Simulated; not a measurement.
# Ge₂HO+ (singlet): correlated methods under varied settings

What do other methods and options give for Ge₂HO+ (singlet) at this geometry, and how long do they take?

Program: an electronic-structure code, Gaussian basis. Level of theory: the settings change from run to run. These are calculated values, not measurements.

18 further runs of the same task are left out: 4 that didn't finish, 14 set aside as unsound or not needed.

### Step 1. The geometry

The geometry is a PBE0/def2-TZVP stationary point (not a proven minimum) of the parent state, kept for this charge and spin. No spin-orbit coupling is included. The filled d shell of Ge may be among the frozen orbitals whatever the setting's name suggests; the logs give the count.

4 atoms, charge 1, spin multiplicity 1.

Atoms are counted from 1 here; the program's logs count them from 0.

Bond lengths: Ge1–O2 1.741 Å, O2–Ge3 1.798 Å, Ge3–H4 1.610 Å. Angles: Ge1–O2–Ge3 174.6°, O2–Ge3–H4 93.9°.

### Step 2. BCCD(T) on UHF/cc-pVDZ

Input file in.yaml:

```yaml
crystal:
  periodic: [false, false, false]
  atoms:
    - {symbol: Ge, position_ang: [-0.000036, -0.386509, 2.254376]}
    - {symbol: O, position_ang: [0.000152, -0.329705, 0.513955]}
    - {symbol: Ge, position_ang: [-0.000033, -0.440010, -1.280941]}
    - {symbol: H, position_ang: [-0.000084, 1.156224, -1.487390]}
basis:
  gaussian: {orbitals: cc-pVDZ}
total_charge: 1
magnetization: {spin_polarized: true, initial_magnetization: 0}
correlation: {method: bccd_t, electrons: outside_noble_gas}
```

Run with:

```bash
> dft run in.yaml --threads 1 --pin off --events-out ev --progress --plain --max-ram 2393MiB
```

The log of the run:

```text
Functional definition: HF
  name "HF"
  cite "Fock, Z. Phys. 61, 126 (1930) doi:10.1007/BF01340294"
  parent pbe
  exchange = exact_x
  correlation = 0
828 factors; integrals over basis functions are off by at most 1.0e-3 eV
mean field evaluation 1: about -114982.1497 eV, gradient 4.9e1 eV
mean field evaluation 2: about -114982.1574 eV, gradient 4.9e1 eV
mean field evaluation 4: about -114992.0457 eV, gradient 4.2e0 eV
mean field evaluation 8: about -114992.1786 eV, gradient 1.0e-1 eV
mean field evaluation 16: about -114992.1675 eV, gradient 3.9e-1 eV
mean field evaluation 32: about -114992.1788 eV, gradient 2.4e-2 eV
mean field evaluation 64: about -114985.8365 eV, gradient 2.7e0 eV
mean field evaluation 96: about -114990.0983 eV, gradient 1.7e-1 eV
mean field evaluation 128: about -114990.1803 eV, gradient 1.2e-3 eV
mean field evaluation 160: about -114989.9647 eV, gradient 1.8e0 eV
mean field evaluation 192: about -114990.0208 eV, gradient 1.9e0 eV
mean field evaluation 224: about -114990.1593 eV, gradient 5.1e-1 eV
mean field evaluation 256: about -114987.9060 eV, gradient 5.1e-3 eV
mean field evaluation 288: about -114988.3639 eV, gradient 3.3e0 eV
mean field evaluation 320: about -114985.3275 eV, gradient 3.6e0 eV
mean field evaluation 352: about -114986.0342 eV, gradient 3.7e-1 eV
mean field -114992.17933400 eV, -4225.8846460259 hartree, gradient 3.8e-6 eV, S^2 0.032826; 6 other end points of the search recorded, 0 dependent functions left out
determinant -114992.17933400 eV, -4225.8846460259 hartree, with singles and doubles -115001.56281549 eV, -4226.2294826103 hartree
determinant -114990.18031861 eV, -4225.8111835654 hartree, with singles and doubles -114999.35610127 eV, -4226.1483873584 hartree
29 core orbitals not correlated: weight in the atoms' cores, before any rotation towards them, 0.993 or more for the frozen orbitals, at most 0.013 for the correlated occupied ones
reference -114992.17933400 eV, -4225.8846460259 hartree; 7, 7 occupied and 37, 37 virtual orbitals, 828 factors
second order -8.70009609 eV of doubles, -0.00000000 eV of singles
cycle   1  -9.31611160 eV  change    6.7e-2 eV  update   2.8e-2
cycle   2  -9.33671966 eV  change   -2.1e-2 eV  update   1.3e-2
cycle   3  -9.34398204 eV  change   -7.3e-3 eV  update   6.7e-3
cycle   4  -9.33542606 eV  change    8.6e-3 eV  update   4.7e-3
cycle   5  -9.33899921 eV  change   -3.6e-3 eV  update   3.3e-3
cycle   6  -9.33987201 eV  change   -8.7e-4 eV  update   1.6e-3
cycle   7  -9.33901840 eV  change    8.5e-4 eV  update   6.1e-4
cycle   8  -9.33867372 eV  change    3.4e-4 eV  update   2.7e-4
cycle   9  -9.33866218 eV  change    1.2e-5 eV  update   1.0e-4
cycle  10  -9.33862113 eV  change    4.1e-5 eV  update   4.7e-5
cycle  11  -9.33862025 eV  change    8.9e-7 eV  update   2.3e-5
cycle  12  -9.33863581 eV  change   -1.6e-5 eV  update   1.3e-5
perturbative correction -0.40110081 eV, -0.0147401829 hartree
Total energy: -115001.91907062 eV, -4226.2425747447 hartree
```

Run time: 31 s. Hardware: 1 thread of Arm Neoverse V2, shared host.

From the report: ⟨S²⟩ of the determinant 0.033 (pure singlet: 0.00); correlation -9.7397 eV; largest double amplitude 0.07.

### Step 3. HF/def2-SVP

Changes to in.yaml since step 2:

```diff
@@ -8,5 +8,6 @@
 basis:
-  gaussian: {orbitals: cc-pVDZ}
+  gaussian: {orbitals: def2-SVP}
 total_charge: 1
-magnetization: {spin_polarized: true, initial_magnetization: 0}
-correlation: {method: bccd_t, electrons: outside_noble_gas}
+magnetization: {spin_polarized: false}
+hamiltonian: {xc: hf}
+output: {orbitals: {seedname: orbitals}}
```

Same command.

The log of the run:

```text
Functional definition: HF
  name "HF"
  cite "Fock, Z. Phys. 61, 126 (1930) doi:10.1007/BF01340294"
  parent pbe
  exchange = exact_x
  correlation = 0
809 factors; integrals over basis functions are off by at most 1.4e-3 eV
mean field evaluation 1: about -114967.8814 eV, gradient 6.9e1 eV
mean field evaluation 2: about -114967.9032 eV, gradient 6.9e1 eV
mean field evaluation 4: about -114977.6686 eV, gradient 6.1e0 eV
mean field evaluation 8: about -114977.8047 eV, gradient 6.6e-1 eV
mean field -114977.80725774 eV, -4225.3564819650 hartree, gradient 1.6e-5 eV, S^2 0.000000; 0 other end points of the search recorded, 0 dependent functions left out
reference -114977.80725774 eV, -4225.3564819650 hartree; 36, 36 occupied and 47, 47 virtual orbitals, 809 factors
Total energy: -114977.80725774 eV, -4225.3564819650 hartree
```

Wall time 1 s (1 thread of Arm Neoverse V2, shared host).

### Step 4. MP2 on RHF/cc-pVDZ

Changes to in.yaml since step 3:

```diff
@@ -8,6 +8,6 @@
 basis:
-  gaussian: {orbitals: def2-SVP}
+  gaussian: {orbitals: cc-pVDZ}
 total_charge: 1
 magnetization: {spin_polarized: false}
-hamiltonian: {xc: hf}
-output: {orbitals: {seedname: orbitals}}
+correlation: {method: mp2, electrons: outside_noble_gas}
+scf: {lower_state_search: light}
```

The command is unchanged.

The log of the run:

```text
Functional definition: HF
  name "HF"
  cite "Fock, Z. Phys. 61, 126 (1930) doi:10.1007/BF01340294"
  parent pbe
  exchange = exact_x
  correlation = 0
828 factors; integrals over basis functions are off by at most 1.0e-3 eV
mean field evaluation 1: about -114982.1497 eV, gradient 7.0e1 eV
mean field evaluation 2: about -114982.1574 eV, gradient 7.0e1 eV
mean field evaluation 4: about -114992.0457 eV, gradient 6.0e0 eV
mean field evaluation 8: about -114992.1786 eV, gradient 1.5e-1 eV
mean field -114992.17878705 eV, -4225.8846259259 hartree, gradient 1.2e-6 eV, S^2 0.000000; 0 other end points of the search recorded, 0 dependent functions left out; unrestricted orbitals would lower it
mean field evaluation 16: about -114992.1678 eV, gradient 2.1e-1 eV
29 core orbitals not correlated: weight in the atoms' cores, before any rotation towards them, 0.993 or more for the frozen orbitals, at most 0.013 for the correlated occupied ones
reference -114992.17878705 eV, -4225.8846259259 hartree; 7, 7 occupied and 37, 37 virtual orbitals, 828 factors
second order -8.72225331 eV of doubles, -0.00000000 eV of singles
Total energy: -115000.90104036 eV, -4226.2051628228 hartree
```

Run time: 1.7 s. Hardware: 1 thread of Arm Neoverse V2, shared host.

### Step 5. BCCD on UHF/cc-pVDZ

Changes to in.yaml since step 4:

```diff
@@ -10,4 +10,5 @@
 total_charge: 1
-magnetization: {spin_polarized: false}
-correlation: {method: mp2, electrons: outside_noble_gas}
-scf: {lower_state_search: light}
+magnetization: {spin_polarized: true, initial_magnetization: 0}
+correlation: {method: bccd, electrons: outside_noble_gas}
+scf: {omitted_lower_state_checks: [cluster_reference]}
+output: {forces: true}
```

Launched as before.

The log of the run:

```text
Functional definition: HF
  name "HF"
  cite "Fock, Z. Phys. 61, 126 (1930) doi:10.1007/BF01340294"
  parent pbe
  exchange = exact_x
  correlation = 0
these checks for a lower state are left out or cut short: cluster_reference
828 factors; integrals over basis functions are off by at most 1.0e-3 eV
mean field evaluation 1: about -114982.1497 eV, gradient 4.9e1 eV
mean field evaluation 2: about -114982.1574 eV, gradient 4.9e1 eV
mean field evaluation 4: about -114992.0457 eV, gradient 4.2e0 eV
mean field evaluation 8: about -114992.1786 eV, gradient 1.0e-1 eV
mean field evaluation 16: about -114992.1675 eV, gradient 3.9e-1 eV
mean field evaluation 32: about -114991.8249 eV, gradient 3.0e0 eV
mean field evaluation 64: about -114991.9536 eV, gradient 1.7e0 eV
mean field -114992.17933400 eV, -4225.8846460259 hartree, gradient 3.8e-6 eV, S^2 0.032826; 5 other end points of the search recorded, 0 dependent functions left out
29 core orbitals not correlated: weight in the atoms' cores, before any rotation towards them, 0.993 or more for the frozen orbitals, at most 0.013 for the correlated occupied ones
reference -114992.17933400 eV, -4225.8846460259 hartree; 7, 7 occupied and 37, 37 virtual orbitals, 828 factors
second order -8.70009609 eV of doubles, -0.00000000 eV of singles
cycle   1  -8.73827039 eV  change   -3.8e-2 eV  update   1.4e-1
cycle   2  -9.16088331 eV  change   -4.2e-1 eV  update   7.0e-2
cycle   3  -9.34627929 eV  change   -1.9e-1 eV  update   4.1e-2
cycle   4  -9.34290096 eV  change    3.4e-3 eV  update   1.8e-2
cycle   5  -9.33402700 eV  change    8.9e-3 eV  update   1.1e-2
cycle   6  -9.33633803 eV  change   -2.3e-3 eV  update   7.0e-3
cycle   7  -9.33669132 eV  change   -3.5e-4 eV  update   4.3e-3
cycle   8  -9.33699890 eV  change   -3.1e-4 eV  update   2.1e-3
cycle   9  -9.33858055 eV  change   -1.6e-3 eV  update   9.8e-4
cycle  10  -9.33853547 eV  change    4.5e-5 eV  update   4.7e-4
cycle  11  -9.33860565 eV  change   -7.0e-5 eV  update   2.4e-4
cycle  12  -9.33869951 eV  change   -9.4e-5 eV  update   1.2e-4
cycle  13  -9.33859337 eV  change    1.1e-4 eV  update   4.7e-5
cycle  14  -9.33864739 eV  change   -5.4e-5 eV  update   2.1e-5
cycle  15  -9.33864247 eV  change    4.9e-6 eV  update   1.0e-5
cycle  16  -9.33864281 eV  change   -3.4e-7 eV  update   4.4e-6
cycle  17  -9.33864304 eV  change   -2.3e-7 eV  update   2.6e-6
cycle  18  -9.33864218 eV  change    8.6e-7 eV  update   1.4e-6
cycle  19  -9.33864181 eV  change    3.7e-7 eV  update   8.2e-7
cycle  20  -9.33864251 eV  change   -7.1e-7 eV  update   5.6e-7
cycle  21  -9.33864228 eV  change    2.4e-7 eV  update   2.9e-7
cycle  22  -9.33864231 eV  change   -3.2e-8 eV  update   1.8e-7
cycle  23  -9.33864223 eV  change    7.8e-8 eV  update   1.2e-7
cycle  24  -9.33864217 eV  change    6.4e-8 eV  update   7.1e-8
cycle  25  -9.33864218 eV  change   -1.1e-8 eV  update   4.5e-8
the calculation of the forces begins
Total energy: -115001.51797618 eV, -4226.2278347959 hartree
Atom 0 at    -0.000036    -0.386509     2.254376 Å, force     0.000252     0.049387    -1.586372 eV/Å
Atom 1 at     0.000152    -0.329705     0.513955 Å, force    -0.000068     0.190843     4.140060 eV/Å
Atom 2 at    -0.000033    -0.440010    -1.280941 Å, force    -0.000209    -0.046821    -2.669758 eV/Å
Atom 3 at    -0.000084     1.156224    -1.487390 Å, force     0.000024    -0.193409     0.116069 eV/Å
Dipole moment:    -0.000067    -0.001632     0.923751 e Å
Checks for a lower state left out: cluster_reference
```

Run time: 21 s. Hardware: 1 thread of Arm Neoverse V2, shared host; peak memory 0.3 GiB.

From the report: ⟨S²⟩ of the determinant 0.033 (pure singlet: 0.00); correlation -9.3386 eV; largest double amplitude 0.07.

### Step 6. CCSDT(Q) on RHF/STO-3G

Changes to in.yaml since step 5:

```diff
@@ -8,7 +8,6 @@
 basis:
-  gaussian: {orbitals: cc-pVDZ}
+  gaussian: {orbitals: STO-3G}
 total_charge: 1
-magnetization: {spin_polarized: true, initial_magnetization: 0}
-correlation: {method: bccd, electrons: outside_noble_gas}
+magnetization: {spin_polarized: false}
+correlation: {method: ccsdt_q, electrons: all}
 scf: {omitted_lower_state_checks: [cluster_reference]}
-output: {forces: true}
```

The command is unchanged.

The log of the run:

```text
Functional definition: HF
  name "HF"
  cite "Fock, Z. Phys. 61, 126 (1930) doi:10.1007/BF01340294"
  parent pbe
  exchange = exact_x
  correlation = 0
these checks for a lower state are left out or cut short: cluster_reference
554 factors; integrals over basis functions are off by at most 5.0e-8 eV
mean field evaluation 1: about -113675.4344 eV, gradient 3.8e1 eV
mean field evaluation 2: about -113675.4905 eV, gradient 3.8e1 eV
mean field evaluation 4: about -113682.2061 eV, gradient 3.8e0 eV
mean field evaluation 8: about -113682.2850 eV, gradient 6.4e-5 eV
mean field -113682.28396999 eV, -4177.7468792776 hartree, gradient 1.5e-6 eV, S^2 0.000000; 0 other end points of the search recorded, 0 dependent functions left out; unrestricted orbitals would lower it
reference -113682.28396999 eV, -4177.7468792776 hartree; 36, 36 occupied and 6, 6 virtual orbitals, 554 factors
second order -3.93242198 eV of doubles, -0.00000000 eV of singles
cycle   1  -3.47693011 eV  change    4.6e-1 eV  update   2.5e-1
cycle   2  -4.36391128 eV  change   -8.9e-1 eV  update   2.5e-1
cycle   3  -4.78563712 eV  change   -4.2e-1 eV  update   6.1e-2
cycle   4  -4.81366648 eV  change   -2.8e-2 eV  update   2.9e-2
cycle   5  -4.76237020 eV  change    5.1e-2 eV  update   1.4e-2
cycle   6  -4.77855606 eV  change   -1.6e-2 eV  update   5.8e-3
cycle   7  -4.79603027 eV  change   -1.7e-2 eV  update   3.2e-3
cycle   8  -4.79467241 eV  change    1.4e-3 eV  update   3.2e-3
cycle   9  -4.79086447 eV  change    3.8e-3 eV  update   3.0e-3
cycle  10  -4.78999174 eV  change    8.7e-4 eV  update   1.7e-3
cycle  11  -4.78991947 eV  change    7.2e-5 eV  update   3.3e-3
cycle  12  -4.78985600 eV  change    6.3e-5 eV  update   4.6e-3
cycle  13  -4.78983877 eV  change    1.7e-5 eV  update   2.9e-3
cycle  14  -4.78990380 eV  change   -6.5e-5 eV  update   5.6e-4
cycle  15  -4.78992112 eV  change   -1.7e-5 eV  update   5.3e-4
cycle  16  -4.78989685 eV  change    2.4e-5 eV  update   2.3e-4
cycle  17  -4.78987011 eV  change    2.7e-5 eV  update   6.9e-5
cycle  18  -4.78986503 eV  change    5.1e-6 eV  update   3.1e-5
cycle  19  -4.78986043 eV  change    4.6e-6 eV  update   4.0e-5
cycle  20  -4.78985663 eV  change    3.8e-6 eV  update   2.8e-5
cycle  21  -4.78985599 eV  change    6.4e-7 eV  update   2.5e-5
cycle  22  -4.78985719 eV  change   -1.2e-6 eV  update   3.0e-5
cycle  23  -4.78985768 eV  change   -4.9e-7 eV  update   1.3e-5
cycle  24  -4.78985784 eV  change   -1.6e-7 eV  update   5.8e-6
perturbative correction -0.02054448 eV, -0.0007549958 hartree
Total energy: -113687.09437232 eV, -4177.9236583024 hartree
Checks for a lower state left out: cluster_reference
```

It took 39 s on 1 thread of Arm Neoverse V2, shared host; peak memory 0.8 GiB.

From the report: correlation -4.8104 eV; T1 0.019; largest double amplitude 0.10.

### Step 7. The runs in one table

| level | correlated | functions | energy (eV) | time |
| --- | --- | --- | --- | --- |
| BCCD(T) on UHF/cc-pVDZ | outside noble gas | 73 | -115001.9191 | 31 s |
| HF/def2-SVP |  | 83 | -114977.8073 | 1 s |
| MP2 on RHF/cc-pVDZ | outside noble gas | 73 | -115000.9010 | 1.7 s |
| BCCD on UHF/cc-pVDZ | outside noble gas | 73 | -115001.5180 | 21 s |
| CCSDT(Q) on RHF/STO-3G | all | 42 | -113687.0944 | 39 s |

### Step 8. Summary of results

| quantity | value |
| --- | --- |
| runs | 5 |
| quickest | HF/def2-SVP, 1 s |
| slowest | CCSDT(Q) on RHF/STO-3G, 39 s |

**Reading.** Total energies in different bases, with other cores or another treatment of relativity can't be set against each other. CCSDT(Q) on RHF/STO-3G took 38 times as long as HF/def2-SVP; the jobs differ in more than the method.
